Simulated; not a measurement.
# Ga2S3: field gradients as cell or settings change, part 3 of 4

More tests of how the quadrupolar parameters of Ga2S3 respond to changes of cell, atoms or settings. The cell is a structure deposited in the COD. Its positions were relaxed in an earlier run. Planned: z stretched by -3 %, ions relaxed; z stretched by -2 %, ions relaxed; z stretched by -1 %, ions relaxed; z stretched by +1 %, ions relaxed.

DFT, PBE, plane-wave PAW, default files, scalar-relativistic, frozen cores. Earlier steps stand in the parts before.

## 4. Z stretched by -1 %, ions relaxed

File input.yaml:

```yaml
crystal:
  lattice:
    - [5.5535, -3.1975, 0.0]
    - [5.5535, 3.1975, 0.0]
    - [-3.63392, 0.0, 5.9473458]
  atoms:
    - { symbol: Ga, position: [0.6386683505, 0.4442381338, 0.1242339286] }
    - { symbol: Ga, position: [0.4442381338, 0.6386683505, 0.6242339286] }
    - { symbol: Ga, position: [0.2678931884, 0.1322479523, 0.1157895602] }
    - { symbol: Ga, position: [0.1322479523, 0.2678931884, 0.6157895602] }
    - { symbol: S, position: [0.9080020432, 0.0765046776, 0.9804001656] }
    - { symbol: S, position: [0.0765046776, 0.9080020432, 0.4804001656] }
    - { symbol: S, position: [0.4373129317, 0.2396742612, 0.5025791082] }
    - { symbol: S, position: [0.2396742612, 0.4373129317, 1.0025791082] }
    - { symbol: S, position: [0.5952310145, 0.7588074468, 0.0098072374] }
    - { symbol: S, position: [0.7588074468, 0.5952310145, 0.5098072374] }
kpoints:
  mp_grid: { grid: [8, 8, 7] }
scf:
  occupations: { method: fermi_dirac, width: 0.02 }
hamiltonian:
  xc: pbe
  pseudopotentials: { kind: paw, frozen_core: stored }
output:
  forces: true
  stress: true
  populations: true
  efg: { quadrupole_moments_barn: { Ga: 0.107, S: -0.0694 } }
relax:
  f_tol: 0.02
  max_steps: 60
```

Run with:

```console
> dft run input.yaml --threads 4 --pin off --max-ram 8192MiB --backend cpu --events-out ev --progress --plain --runs-dir out
```

The program printed:

```text
Warning: output.stress: scf.convergence.dr2_threshold = 1e-7 eV (the SCF's general default) is looser than the 1e-9 eV advised for a printed stress (1e-10 eV for each atom of the cell: 10). What an SCF threshold leaves in a stress goes as its square root, and in the free energy as the threshold itself, and one threshold admits the most on a small cell: of the crystals measured, under no hybrid functional and no lock of the moments, on runs that ended without the residual-converged pass, on stresses that held no estimate of that error, the worst erred by over 100 MPa in a component at 1e-7 eV an atom and by under 5 at 1e-10. Every solve of this run answers to scf.convergence.dr2_threshold, and the tensor of one is reported: a single SCF on the reported geometry and on this run's grids (its basis.xc_grid and basis.ecutrho_ratio typed), with scf.convergence.dr2_threshold at 1e-9 eV or tighter, prints it and tightens no other solve. Else set scf.convergence.dr2_threshold to 1e-9 eV or tighter. The threshold is an SCF's pass mark: one that does not reach it within its budget of iterations ends unconverged, or closes short of it on a stop that the run arms, and scf.convergence.dr2_threshold's page says what that costs each kind of run
Warning: RAYON_NUM_THREADS=4 ignored (pool sized by the plan → 4); use --threads N
Engine: dft, x86_64-unknown-linux-gnu
Pseudopotentials: kind: paw
Pseudopotential: Ga, paw, valence charge 13, recommended cutoff 420 eV (normal), Ga.paw
Pseudopotential: S, paw, valence charge 6, recommended cutoff 420 eV (normal), S.paw
Functional definition: PBE
  parameter kappa = 0.804
  parameter beta = 0.06672455060314922
  exchange = pbe_x(kappa = kappa, mu = beta*pi^2/3)
  correlation = pbe_c(beta = beta)
Crystal: 10 atoms, lattice volume = 211.218 Å³
Basis set: ecut = 420 eV, 4155 PW (Γ), exchange–correlation on 90×90×96 points (8 copies of the dense FFT grid, shifted against one another)
Bands: 54, of which v1, the nominal top of the filled ones, is band 44 counted from 1 (43 counted from 0)
Symmetry: 2 space group operations
Space group: Cc (ITA 9), of the structure as read, at distance tolerance 6.0e-5 Å
k-points: 129 of 448 (time reversal used)
Non-local potential: Ga, projectors of the file, l = 0: 2, l = 1: 2, l = 2: 3, l = 3: 1
Non-local potential: S, projectors of the file, l = 0: 2, l = 1: 2, l = 2: 2
PAW form: soft (Blöchl's): semilocal exchange-correlation on the pseudo side does not see the compensation charge
PAW one-centre angular grid: Ga, 590 points (default); XC on 64 Gauss nodes
PAW one-centre angular grid: S, 110 points (default); XC on 64 Gauss nodes
Initial density: superposition of atomic densities (neutral atoms: chi_scale 0, normalization atom), corrected by the library's trained network
Initial wavefunctions: pseudopotential atomic-orbital guess
Functional: x = pbe(κ = 0.804, μ = 0.2195149727645171), c = pbe(β = 0.06672455060314922)
SCF iter   1: F=—  HF=-20550.997010 eV  |F-HF|=—  |Δ(HF+E_count)|=         —  Δρ=9.28e-4  dr2=1.41e-3  ethr=1.77e-3  ⟨swp⟩=6.6  Hψ=27578  notcnv=0  defer=6
preconditioner: auto → Resta (q_TF=auto, 2.358 Å⁻¹)  ε∞=4.0  [insulator: Δε(μ)=1.832 eV  Ē_g=13.870 eV  σ=0.020 eV  W_gap=1.00  n_scr=52 (ndim 8)  ℏωp=24.0 eV  f_vac=0.019  D(μ)=0.00/eV (n_scr^D=0)  ε∞_Penn≈4.0]
SCF iter   2: F=—  HF=-20550.997663 eV  |F-HF|=—  |Δ(HF+E_count)|=   6.53e-4  Δρ=5.33e-4  dr2=5.09e-4  ethr=1.60e-6  ⟨swp⟩=2.0  Hψ=14086  notcnv=0  defer=371
SCF iter   3: F=—  HF=-20550.998144 eV  |F-HF|=—  |Δ(HF+E_count)|=   4.81e-4  Δρ=1.80e-4  dr2=7.01e-5  ethr=5.79e-7  ⟨swp⟩=3.0  Hψ=11912  notcnv=0  defer=371
SCF iter   4: F=—  HF=-20550.998128 eV  |F-HF|=—  |Δ(HF+E_count)|=   1.60e-5  Δρ=6.57e-5  dr2=1.10e-5  ethr=7.96e-8  ⟨swp⟩=2.0  Hψ=11912  notcnv=0  defer=371
iter 5 did not close the SCF: its close was put off for the readings that it lacked (scf_convergence_deferred on its scf_iter line)
SCF iter   5: F=-20550.998130 eV  HF=-20550.998133 eV  |F-HF|=3.02e-6  |Δ(HF+E_count)|=   4.85e-6  Δρ=3.31e-5  dr2=1.94e-6  ethr=1.25e-8  ⟨swp⟩=2.0  Hψ=11912  notcnv=0  defer=371
SCF iter   6: F=-20550.998133 eV  HF=-20550.998133 eV  |F-HF|=2.16e-7  |Δ(HF+E_count)|=   5.67e-7  Δρ=8.85e-6  dr2=1.80e-7  ethr=2.20e-9  ⟨swp⟩=2.0  Hψ=23082  notcnv=0
SCF 1 converged in 6 iterations: F = -20550.998133 eV  dr2 = 1.80e-7
relax step   1: F+E_penalty+E_count = -20550.99813292 eV  Δ(F+E_penalty+E_count) = +0.000e0 eV  max|allowed force component| = 1.173e-1 eV/Å  Δτ_max = 0.0000 Å  (6 SCF iters, dr2 threshold 1.00e-5 eV, accepted)
Initial density: handed on by an earlier stage of this run
Initial wavefunctions: those handed on with the density
iter 1 solved again at ethr=4.64e-7 eV; its pass at ethr=3.10e-3 eV (dr2=4.08e-4 eV) is discarded
SCF iter   1: F=—  HF=-20551.001185 eV  |F-HF|=—  |Δ(HF+E_count)|=         —  Δρ=6.28e-4  dr2=4.34e-4  ethr=4.64e-7  ⟨swp⟩=2.0  Hψ=20263  notcnv=0  defer=730
preconditioner: auto → Resta (q_TF=auto, 2.358 Å⁻¹)  ε∞=4.0  [insulator: Δε(μ)=1.831 eV  Ē_g=13.857 eV  σ=0.020 eV  W_gap=1.00  n_scr=52 (ndim 8)  ℏωp=24.0 eV  f_vac=0.019  D(μ)=0.00/eV (n_scr^D=0)  ε∞_Penn≈4.0]
SCF iter   2: F=—  HF=-20551.001109 eV  |F-HF|=—  |Δ(HF+E_count)|=   7.61e-5  Δρ=3.33e-4  dr2=1.28e-4  ethr=4.64e-7  ⟨swp⟩=1.0  Hψ=6236  notcnv=0  defer=730
SCF iter   3: F=—  HF=-20551.001092 eV  |F-HF|=—  |Δ(HF+E_count)|=   1.67e-5  Δρ=3.65e-5  dr2=4.52e-6  ethr=1.46e-7  ⟨swp⟩=2.9  Hψ=13427  notcnv=0  defer=730
SCF iter   4: F=-20551.001092 eV  HF=-20551.001092 eV  |F-HF|=4.65e-7  |Δ(HF+E_count)|=   4.45e-8  Δρ=1.84e-5  dr2=6.68e-7  ethr=9.77e-10  ⟨swp⟩=4.0  Hψ=24513  notcnv=0
SCF 2 converged in 4 iterations: F = -20551.001092 eV  dr2 = 6.68e-7
relax step   2: F+E_penalty+E_count = -20551.00109159 eV  Δ(F+E_penalty+E_count) = -2.959e-3 eV  max|allowed force component| = 4.917e-2 eV/Å  Δτ_max = 0.0100 Å  (4 SCF iters, dr2 threshold 8.60e-7 eV, accepted)
SCF iter   1: F=—  HF=-20551.001737 eV  |F-HF|=—  |Δ(HF+E_count)|=         —  Δρ=3.72e-4  dr2=1.48e-4  ethr=1.28e-6  ⟨swp⟩=3.1  Hψ=15885  notcnv=0  defer=731
preconditioner: auto → Resta (q_TF=auto, 2.358 Å⁻¹)  ε∞=4.0  [insulator: Δε(μ)=1.833 eV  Ē_g=13.853 eV  σ=0.020 eV  W_gap=1.00  n_scr=52 (ndim 8)  ℏωp=24.0 eV  f_vac=0.019  D(μ)=0.00/eV (n_scr^D=0)  ε∞_Penn≈4.0]
SCF iter   2: F=—  HF=-20551.001709 eV  |F-HF|=—  |Δ(HF+E_count)|=   2.81e-5  Δρ=1.83e-4  dr2=3.66e-5  ethr=1.68e-7  ⟨swp⟩=2.0  Hψ=13609  notcnv=0  defer=731
SCF iter   3: F=—  HF=-20551.001725 eV  |F-HF|=—  |Δ(HF+E_count)|=   1.61e-5  Δρ=2.44e-5  dr2=1.22e-6  ethr=4.16e-8  ⟨swp⟩=2.1  Hψ=11400  notcnv=0  defer=731
SCF iter   4: F=—  HF=-20551.001725 eV  |F-HF|=—  |Δ(HF+E_count)|=   5.24e-7  Δρ=1.42e-5  dr2=3.25e-7  ethr=1.39e-9  ⟨swp⟩=2.0  Hψ=11911  notcnv=0  defer=731
SCF iter   5: F=-20551.001725 eV  HF=-20551.001725 eV  |F-HF|=1.73e-8  |Δ(HF+E_count)|=   3.16e-7  Δρ=3.36e-6  dr2=2.48e-8  ethr=1.14e-10  ⟨swp⟩=4.0  Hψ=24510  notcnv=0
SCF 3 converged in 5 iterations: F = -20551.001725 eV  dr2 = 2.48e-8
relax step   3: F+E_penalty+E_count = -20551.00172497 eV  Δ(F+E_penalty+E_count) = -6.334e-4 eV  max|allowed force component| = 1.235e-2 eV/Å  Δτ_max = 0.0052 Å  (5 SCF iters, accepted)
NSCF: frozen V_eff on 129 k-points
the band table was solved once a step of the walk had ended and its energy, with any forces and stress, was formed, with the checks that follow a solve (32229 applications of the Hamiltonian). They found nothing against the state; the energy, forces and stress were not computed again (output.eigenvalues in the input reference)
SCF converged after 5 iterations
Free energy (F): -20551.001725 eV
Harris-Foulkes:  -20551.001725 eV  (|F-HF|=1.73e-8)
Internal energy: -20551.001725 eV  (E = F + TS)
E sigma→0 (E₀):  -20551.001725 eV
Fermi energy:    6.884143 eV
--- Per-component energies (eV) ---
  E_band       = -336.776037
  E_kinetic    = 1103.097926
  E_local      = -9955.672068  (includes V_loc(G=0)·N_el)
  E_nonlocal   = 1879.529736
  E_hartree    = 4540.785727
  E_xc         = -856.642025
  E_vxc        = -753.759601  (∫ρ·V_xc dr)
  E_paw        = -11567.306437  (= ΣΔE_a)
  E_vpaw       = -1691.545243  (= ΣTr[D̂ρ^β])
  E_aug_tail   = -0.000464  (compensation charges beyond the density's cutoff)
  E_ewald      = -5694.794120
  E_smearing   = -0.000000  (= −TS)
  E_closure    = 0.000000  (closes the sum)
  Σ components = -20551.001725   (vs F -20551.001725, Δ=0.00e0)
--- Forces (eV/Å), atoms counted from 1 ---
  atom   1  Ga    -0.00202597     0.01047737    -0.01218969
  atom   2  Ga    -0.00202597    -0.01047737    -0.01218969
  atom   3  Ga     0.00366368    -0.01234811    -0.00920488
  atom   4  Ga     0.00366368     0.01234811    -0.00920488
  atom   5  S     -0.00025822    -0.00179953     0.00443418
  atom   6  S     -0.00025822     0.00179953     0.00443418
  atom   7  S      0.00195099     0.00167081     0.00889061
  atom   8  S      0.00195099    -0.00167081     0.00889061
  atom   9  S     -0.00333058     0.00651769     0.00807540
  atom  10  S     -0.00333058    -0.00651769     0.00807540
  max |Σ_I F_I| component: 1.13e-5 eV/Å
--- Stress (GPa, compression-positive) ---
        2.535656      -0.000000      -0.014292
       -0.000000       2.597085       0.000000
       -0.014292       0.000000       3.776656
  P = ⅓ Tr σ = 2.9698 GPa (29.698 kbar)
--- PAW observables at the nuclei: V_zz in 10²¹ V/m², potentials from the cell's mean, atoms counted from 1 ---
  atom   1  Ga V_zz =    -5.170518   η = 0.3493   by run symmetry: allowed   C_q = -13.3774 MHz
            electrostatic potential = -4128.635383 V   contact ρ = none
  atom   2  Ga V_zz =    -5.170518   η = 0.3493   by run symmetry: allowed   C_q = -13.3774 MHz
            electrostatic potential = -4128.635383 V   contact ρ = none
  atom   3  Ga V_zz =    -5.406976   η = 0.1879   by run symmetry: allowed   C_q = -13.9892 MHz
            electrostatic potential = -4128.632472 V   contact ρ = none
  atom   4  Ga V_zz =    -5.406976   η = 0.1879   by run symmetry: allowed   C_q = -13.9892 MHz
            electrostatic potential = -4128.632472 V   contact ρ = none
  atom   5  S  V_zz =   -15.157636   η = 0.4932   by run symmetry: allowed   C_q = +25.4358 MHz
            electrostatic potential = -1633.099364 V   contact ρ = none
  atom   6  S  V_zz =   -15.157636   η = 0.4932   by run symmetry: allowed   C_q = +25.4358 MHz
            electrostatic potential = -1633.099364 V   contact ρ = none
  atom   7  S  V_zz =    -8.986888   η = 0.1264   by run symmetry: allowed   C_q = +15.0808 MHz
            electrostatic potential = -1632.160782 V   contact ρ = none
  atom   8  S  V_zz =    -8.986888   η = 0.1264   by run symmetry: allowed   C_q = +15.0808 MHz
            electrostatic potential = -1632.160782 V   contact ρ = none
  atom   9  S  V_zz =    -9.113529   η = 0.0229   by run symmetry: allowed   C_q = +15.2933 MHz
            electrostatic potential = -1632.204970 V   contact ρ = none
  atom  10  S  V_zz =    -9.113529   η = 0.0229   by run symmetry: allowed   C_q = +15.2933 MHz
            electrostatic potential = -1632.204970 V   contact ρ = none
--- Band table (eV; the first three rows and the last of 129) ---
  k-point 0: bands = ["-9.1349", "-9.1022", "-9.1000", "-9.0521", "-9.0043", "-8.8529", "-8.8469", "-8.8399", "-8.8265", "-8.8235", "-8.8078", "-8.7890", "-8.7575", "-8.7488", "-8.7473", "-8.7470", "-8.7436", "-8.7372", "-8.7299", "-8.7284", "-8.2645", "-6.4253", "-6.2766", "-6.2658", "-5.6561", "-5.5653", "-1.1583", "-1.0726", "-0.9958", "1.3146", "1.3500", "1.5646", "2.1810", "2.2548", "2.3671", "3.2228", "3.3538", "3.8439", "4.2619", "4.5134", "4.8357", "5.2460", "5.4021", "5.9541", "7.7880", "8.1067", "9.0976", "9.3773", "10.1571", "10.5939", "11.1089", "11.1894", "11.3765", "11.7927"]
  k-point 1: bands = ["-9.1301", "-9.1037", "-9.1008", "-9.0538", "-9.0024", "-8.8700", "-8.8525", "-8.8394", "-8.8281", "-8.8241", "-8.8059", "-8.7895", "-8.7584", "-8.7486", "-8.7482", "-8.7449", "-8.7446", "-8.7369", "-8.7288", "-8.7280", "-8.1846", "-6.5602", "-6.2791", "-6.2686", "-5.6405", "-5.5684", "-1.1111", "-1.0493", "-0.7688", "1.2033", "1.4189", "1.7671", "1.8746", "2.3036", "2.6158", "2.8860", "3.1710", "3.8700", "4.2811", "4.5121", "4.8476", "5.1083", "5.3649", "5.7646", "8.1354", "8.1502", "9.1862", "9.4113", "9.6807", "11.0724", "11.1426", "11.2081", "11.4261", "11.9741"]
  k-point 2: bands = ["-9.1181", "-9.1071", "-9.1011", "-9.0598", "-8.9958", "-8.9154", "-8.8515", "-8.8394", "-8.8308", "-8.8256", "-8.8018", "-8.7912", "-8.7591", "-8.7526", "-8.7462", "-8.7442", "-8.7414", "-8.7376", "-8.7290", "-8.7255", "-7.9707", "-6.8873", "-6.2835", "-6.2755", "-5.6159", "-5.5762", "-0.9907", "-0.9485", "-0.2188", "1.1154", "1.4573", "1.5227", "2.0910", "2.3299", "2.5002", "2.7890", "3.0334", "3.4614", "4.1682", "4.5261", "4.8023", "4.8409", "5.2768", "5.5518", "8.3377", "8.6727", "9.2991", "9.5222", "9.7093", "10.6873", "11.0794", "11.4895", "11.5518", "11.7792"]
  k-point 128: bands = ["-9.1271", "-9.1154", "-9.0656", "-9.0579", "-8.9948", "-8.9847", "-8.8354", "-8.8335", "-8.8204", "-8.8178", "-8.8036", "-8.8004", "-8.7599", "-8.7596", "-8.7524", "-8.7483", "-8.7368", "-8.7324", "-8.7271", "-8.7244", "-7.4161", "-7.2638", "-6.4917", "-6.2689", "-5.7355", "-5.6796", "-1.0850", "-0.8606", "0.2334", "0.4676", "1.5394", "1.8484", "2.5398", "2.6842", "2.9175", "3.1627", "3.4419", "3.6241", "4.0537", "4.0735", "4.3431", "4.4562", "5.1986", "5.4250", "8.3376", "8.5441", "9.1565", "9.2494", "9.8744", "9.9854", "10.6064", "10.6981", "11.0210", "11.0549"]
--- Relaxed structure (3 steps of the walk, 3 accepted, 0 SCFs on fresh bases) ---
  F+E_penalty+E_count = -20551.00172497 eV   max|allowed force component| = 1.235e-2 eV/Å
  atoms:
    - { symbol: Ga, position: [0.6388625926351299, 0.4437845250297612, 0.12364770818373402] }
    - { symbol: Ga, position: [0.4437845250297612, 0.6388625926351298, 0.6236477081837342] }
    - { symbol: Ga, position: [0.26736968696785607, 0.13183155452534032, 0.1152465170159992] }
    - { symbol: Ga, position: [0.1318315545253403, 0.267369686967856, 0.6152465170159992] }
    - { symbol: S, position: [0.9073114821132277, 0.07567351174133383, 0.9784147144722616] }
    - { symbol: S, position: [0.07567351174133388, 0.9073114821132277, 0.4784147144722615] }
    - { symbol: S, position: [0.4382376523532982, 0.23961667749196247, 0.5042173448231] }
    - { symbol: S, position: [0.2396166774919624, 0.4382376523532981, 1.0042173448230998] }
    - { symbol: S, position: [0.5964243512380313, 0.7594679659040598, 0.011283715504905532] }
    - { symbol: S, position: [0.7594679659040597, 0.5964243512380312, 0.5112837155049056] }
--- Löwdin populations: 10 sites ---
  site symbol       q [e]
     0     Ga     12.7003
     1     Ga     12.7003
     2     Ga     12.6889
     3     Ga     12.6889
     4      S      6.2116
     5      S      6.2116
     6      S      6.0990
     7      S      6.0990
     8      S      6.1003
     9      S      6.1003
  spilling = 0.004545 (of n_electrons = 88.000000)
```

Run time: 40 s. Hardware: 4 threads of Intel Xeon 6975P-C (Granite Rapids), shared host; peak memory 1.6 GiB.

Relaxation path:

```tsv
step	energy change (eV)	largest force component (eV/Å)
1	0.0000	0.117
2	-0.0030	0.049
3	-0.0036	0.012
```

Largest displacement: 0.012 Å (atom 5 and its like, S); mean 0.008 Å.

At the end: gap on the mesh 1.83 eV, largest force 0.016 eV/Å, pressure 3.0 GPa.

Beside the values of step 2 (V_zz in 10²¹ V/m²):

```tsv
site	atoms	V_zz, step 2	V_zz, step 4	η, step 2	η, step 4
Ga1	1, 2	-5.23	-5.17	0.32	0.35
Ga3	3, 4	-5.35	-5.41	0.11	0.19
S5	5, 6	-15.28	-15.16	0.50	0.49
S7	7, 8	-8.57	-8.99	0.21	0.13
S9	9, 10	-8.48	-9.11	0.13	0.02
```

The sizes of the gradients above 0.15 moved by 1.1 % in the median, 7 % at the site that moves most (small gradients counted from 0.15; S9, -8.48 to -9.11). With rigid cores the core electrons don't respond to the crystal's field.

(Continued in part 4 of 4.)
